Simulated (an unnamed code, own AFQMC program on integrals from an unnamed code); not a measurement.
# GeHO (doublet): quantum Monte Carlo beside coupled cluster at distance Ge1–O2 = 3.643 Å, cc-pVDZ

Aim: compute GeHO (doublet) with auxiliary-field quantum Monte Carlo on the same integrals as coupled cluster, and set the energies side by side.

Program: unnamed code, Gaussian basis, and an in-house AFQMC program on its integrals; all values are calculated. Level of theory: cc-pVDZ, frozen cores. These are calculated values, not measurements.

To be run: PBE (unrestricted); r2SCAN (unrestricted); PBE0 (unrestricted); B3LYP (unrestricted); wB97M-V (unrestricted); B2PLYP (unrestricted); CCSD(T) on UHF; CCSDT(Q) on UHF; Phaseless AFQMC, CISD trial on UHF; Phaseless AFQMC, single-determinant trial on UHF.

10 further runs of the same task are left out: 2 that didn't finish, 8 set aside as unsound or not needed.

## (1) What is computed

The geometry derives from a PBE0/def2-TZVP stationary point (not a proven minimum). One bond is set to the value named and the two fragments are kept rigid. No spin-orbit coupling is included. The filled d shell of Ge may be among the frozen orbitals whatever the setting's name suggests; the logs give the count.

3 atoms, charge 0, spin multiplicity 2.

Atoms are counted from 1 here; the program's logs count them from 0.

Bond lengths: Ge1–H3 1.599 Å.

## (2) PBE (unrestricted)

in.yaml reads:

```yaml
crystal:
  periodic: [false, false, false]
  atoms:
    - {symbol: Ge, position_ang: [0.000000, -0.070174, 0.639557]}
    - {symbol: O, position_ang: [0.000000, 0.233803, -2.990739]}
    - {symbol: H, position_ang: [0.000000, 1.346056, 1.381642]}
basis:
  gaussian: {orbitals: cc-pVDZ}
magnetization: {spin_polarized: true, initial_magnetization: 1}
hamiltonian: {xc: {name: PBE}}
output: {orbitals: {seedname: orbitals}}
```

The run is started by

```sh
> dft run in.yaml --threads 1 --pin off --events-out ev --progress --plain --max-ram 1382MiB
```

The log of the run:

```text
Functional definition: PBE
  name "PBE"
  cite "Perdew, Burke & Ernzerhof, Phys. Rev. Lett. 77, 3865 (1996) doi:10.1103/PhysRevLett.77.3865"
  parent pbe
  parameter kappa = 0.804
  parameter beta = 0.06672455060314922
  exchange = pbe_x(kappa = kappa, mu = beta*pi^2/3)
  correlation = pbe_c(beta = beta)
568 factors; their error is unknown
mean field evaluation 1: about -58526.8903 eV, gradient 6.5e1 eV
mean field evaluation 2: about -58084.5370 eV, gradient 8.4e1 eV
mean field evaluation 4: about -58507.8083 eV, gradient 8.7e1 eV
mean field evaluation 8: about -58561.1943 eV, gradient 1.9e1 eV
mean field evaluation 16: about -58563.7704 eV, gradient 3.0e-4 eV
mean field evaluation 32: about -58563.5972 eV, gradient 3.9e0 eV
mean field evaluation 64: about -58563.6873 eV, gradient 2.7e-4 eV
mean field evaluation 96: about -58563.0396 eV, gradient 5.9e0 eV
mean field evaluation 128: about -58563.3422 eV, gradient 2.3e0 eV
mean field evaluation 160: about -58563.0396 eV, gradient 5.9e0 eV
mean field evaluation 192: about -58563.2208 eV, gradient 2.1e0 eV
mean field -58563.77044197 eV, -2152.1788677929 hartree, gradient 5.3e-6 eV, S^2 1.403725; 16 other end points of the search recorded, 0 dependent functions left out
reference -58563.77046960 eV, -2152.1788688086 hartree; 21, 20 occupied and 25, 26 virtual orbitals, 568 factors
Total energy: -58563.77046960 eV, -2152.1788688086 hartree
```

It took 8 s on 1 thread of Intel Xeon Platinum 8488C (Sapphire Rapids), shared host.

From the report: ⟨S²⟩ of the determinant 1.404 (pure doublet: 0.75). The determinant is far from a pure spin state, so its energy mixes those of several spin states (harmless only where they are near-degenerate, as at dissociation).

## (3) r2SCAN (unrestricted)

in.yaml: that of step 2 with these lines changed.

```diff
@@ -9,3 +9,2 @@
 magnetization: {spin_polarized: true, initial_magnetization: 1}
-hamiltonian: {xc: {name: PBE}}
-output: {orbitals: {seedname: orbitals}}
+hamiltonian: {xc: {name: r2SCAN}}
```

Launched as before.

The log of the run, shortened:

```text
Functional definition: r2SCAN
  name "r2SCAN"
  cite "Furness, Kaplan, Ning, Perdew & Sun, J. Phys. Chem. Lett. 11, 8208 (2020) doi:10.1021/acs.jpclett.0c02405"
  cite "Furness, Kaplan, Ning, Perdew & Sun, J. Phys. Chem. Lett. 11, 9248 (2020) doi:10.1021/acs.jpclett.0c03077"
  parent r2scan
[...]
568 factors; their error is unknown
[...]
mean field -58573.12136769 eV, -2152.5225079750 hartree, gradient 5.8e-6 eV, S^2 1.559853; 18 other end points of the search recorded, 0 dependent functions left out
reference -58573.12137671 eV, -2152.5225083066 hartree; 21, 20 occupied and 25, 26 virtual orbitals, 568 factors
Total energy: -58573.12137671 eV, -2152.5225083066 hartree
```

Wall time 48 s (1 thread of Intel Xeon Platinum 8488C (Sapphire Rapids), shared host).

From the report: ⟨S²⟩ of the determinant 1.560 (pure doublet: 0.75). The determinant is far from a pure spin state, so its energy mixes those of several spin states (harmless only where they are near-degenerate, as at dissociation).

## (4) PBE0 (unrestricted)

in.yaml: that of step 3 with these lines changed.

```diff
@@ -9,2 +9,3 @@
 magnetization: {spin_polarized: true, initial_magnetization: 1}
-hamiltonian: {xc: {name: r2SCAN}}
+hamiltonian: {xc: {name: PBE0}}
+output: {orbitals: {seedname: orbitals}}
```

Launched as before.

The log of the run, shortened:

```text
Functional definition: PBE0
  name "PBE0"
  cite "Adamo & Barone, J. Chem. Phys. 110, 6158 (1999) doi:10.1063/1.478522"
  cite "Perdew, Burke & Ernzerhof, Phys. Rev. Lett. 77, 3865 (1996) doi:10.1103/PhysRevLett.77.3865"
  parent pbe
[...]
503 factors; integrals over basis functions are off by at most 9.6e-4 eV
[...]
mean field -58565.22905090 eV, -2152.2324706827 hartree, gradient 2.4e-6 eV, S^2 1.624166; 8 other end points of the search recorded, 0 dependent functions left out
reference -58565.22907309 eV, -2152.2324714982 hartree; 21, 20 occupied and 25, 26 virtual orbitals, 503 factors
Total energy: -58565.22907309 eV, -2152.2324714982 hartree
```

Run time: 9.5 s. Hardware: 1 thread of Intel Xeon Platinum 8488C (Sapphire Rapids), shared host.

From the report: ⟨S²⟩ of the determinant 1.624 (pure doublet: 0.75). The determinant is far from a pure spin state, so its energy mixes those of several spin states (harmless only where they are near-degenerate, as at dissociation).

## (5) B3LYP (unrestricted)

in.yaml: that of step 4 with these lines changed.

```diff
@@ -9,3 +9,2 @@
 magnetization: {spin_polarized: true, initial_magnetization: 1}
-hamiltonian: {xc: {name: PBE0}}
-output: {orbitals: {seedname: orbitals}}
+hamiltonian: {xc: {name: B3LYP}}
```

The command is unchanged.

The log of the run, shortened:

```text
Functional definition: B3LYP
  name "B3LYP"
  cite "Stephens, Devlin, Chabalowski & Frisch, J. Phys. Chem. 98, 11623 (1994) doi:10.1021/j100096a001"
  cite "Becke, Phys. Rev. A 38, 3098 (1988) doi:10.1103/PhysRevA.38.3098"
  cite "Lee, Yang & Parr, Phys. Rev. B 37, 785 (1988) doi:10.1103/PhysRevB.37.785"
  cite "Vosko, Wilk & Nusair, Can. J. Phys. 58, 1200 (1980) doi:10.1139/p80-159"
[...]
503 factors; integrals over basis functions are off by at most 9.6e-4 eV
[...]
mean field -58575.94850096 eV, -2152.6264032063 hartree, gradient 4.1e-6 eV, S^2 1.562788; 12 other end points of the search recorded, 0 dependent functions left out
reference -58575.94869959 eV, -2152.6264105057 hartree; 21, 20 occupied and 25, 26 virtual orbitals, 503 factors
Total energy: -58575.94869959 eV, -2152.6264105057 hartree
```

It took 9 s on 1 thread of Intel Xeon Platinum 8488C (Sapphire Rapids), shared host.

From the report: ⟨S²⟩ of the determinant 1.563 (pure doublet: 0.75). The determinant is far from a pure spin state, so its energy mixes those of several spin states (harmless only where they are near-degenerate, as at dissociation).

## (6) wB97M-V (unrestricted)

in.yaml: that of step 5 with these lines changed.

```diff
@@ -9,2 +9,3 @@
 magnetization: {spin_polarized: true, initial_magnetization: 1}
-hamiltonian: {xc: {name: B3LYP}}
+hamiltonian: {xc: {name: wB97M-V}}
+output: {orbitals: {seedname: orbitals}}
```

The command is unchanged.

The log of the run, shortened:

```text
Functional definition: wB97M-V
  name "wB97M-V"
  cite "Mardirossian & Head-Gordon, J. Chem. Phys. 144, 214110 (2016) doi:10.1063/1.4952647"
  cite "Becke, J. Chem. Phys. 107, 8554 (1997) doi:10.1063/1.475007"
  cite "Vydrov & Van Voorhis, J. Chem. Phys. 133, 244103 (2010) doi:10.1063/1.3521275"
  # Of w^i u^j: cxij and so on, Table III.
[...]
  gx(w, u) = 1 - cx + cx01*u + cx10*w
  gss(w, u) = css00 + css04*u^4 + css10*w + css20*w^2 + css43*w^4*u^3
  gos(w, u) = cos00 + cos10*w + (cos20 + cos21*u)*w^2 + (cos60 + cos61*u)*w^6
[...]
      + integral(e_c_pw_mod_opposite_spin*gos(b97_w_opposite, b97_u_opposite)) + vv10(b, c)
503 factors; integrals over basis functions are off by at most 9.6e-4 eV
127 factors; integrals over basis functions are off by at most 7.8e-5 eV
[...]
mean field -58570.72528549 eV, -2152.4344535784 hartree, gradient 2.7e-6 eV, S^2 1.682490; 5 other end points of the search recorded, 0 dependent functions left out
reference -58570.72531469 eV, -2152.4344546512 hartree; 21, 20 occupied and 25, 26 virtual orbitals, 503 factors
Total energy: -58570.72531469 eV, -2152.4344546512 hartree
```

Run time: 18 s. Hardware: 1 thread of Intel Xeon Platinum 8488C (Sapphire Rapids), shared host.

From the report: ⟨S²⟩ of the determinant 1.682 (pure doublet: 0.75). The determinant is far from a pure spin state, so its energy mixes those of several spin states (harmless only where they are near-degenerate, as at dissociation).

## (7) B2PLYP (unrestricted)

in.yaml: that of step 6 with these lines changed.

```diff
@@ -9,3 +9,3 @@
 magnetization: {spin_polarized: true, initial_magnetization: 1}
-hamiltonian: {xc: {name: wB97M-V}}
-output: {orbitals: {seedname: orbitals}}
+hamiltonian: {xc: {name: B2PLYP}}
+correlation: {electrons: outside_noble_gas}
```

The command is unchanged.

The log of the run, shortened:

```text
Functional definition: B2PLYP
  name "B2PLYP"
  cite "Grimme, J. Chem. Phys. 124, 034108 (2006) doi:10.1063/1.2148954"
  cite "Becke, Phys. Rev. A 38, 3098 (1988) doi:10.1103/PhysRevA.38.3098"
  cite "Lee, Yang & Parr, Phys. Rev. B 37, 785 (1988) doi:10.1103/PhysRevB.37.785"
[...]
503 factors; integrals over basis functions are off by at most 9.6e-4 eV
[...]
mean field -58560.08605716 eV, -2152.0434691485 hartree, gradient 2.7e-9 eV, S^2 1.711732; 8 other end points of the search recorded, 0 dependent functions left out
15 core orbitals not correlated: weight in the atoms' cores, before any rotation towards them, 0.999 or more for the frozen orbitals, at most 0.000 for the correlated occupied ones
reference -58560.08618447 eV, -2152.0434738272 hartree; 6, 5 occupied and 25, 26 virtual orbitals, 503 factors
second order -5.46210397 eV of doubles, -0.00000000 eV of singles
Total energy: -58561.56095254 eV, -2152.0976705542 hartree
```

It took 13 s on 1 thread of Intel Xeon Platinum 8488C (Sapphire Rapids), shared host.

From the report: ⟨S²⟩ of the determinant 1.712 (pure doublet: 0.75). The determinant is far from a pure spin state, so its energy mixes those of several spin states (harmless only where they are near-degenerate, as at dissociation).

(Continued in part 2 of 2.)
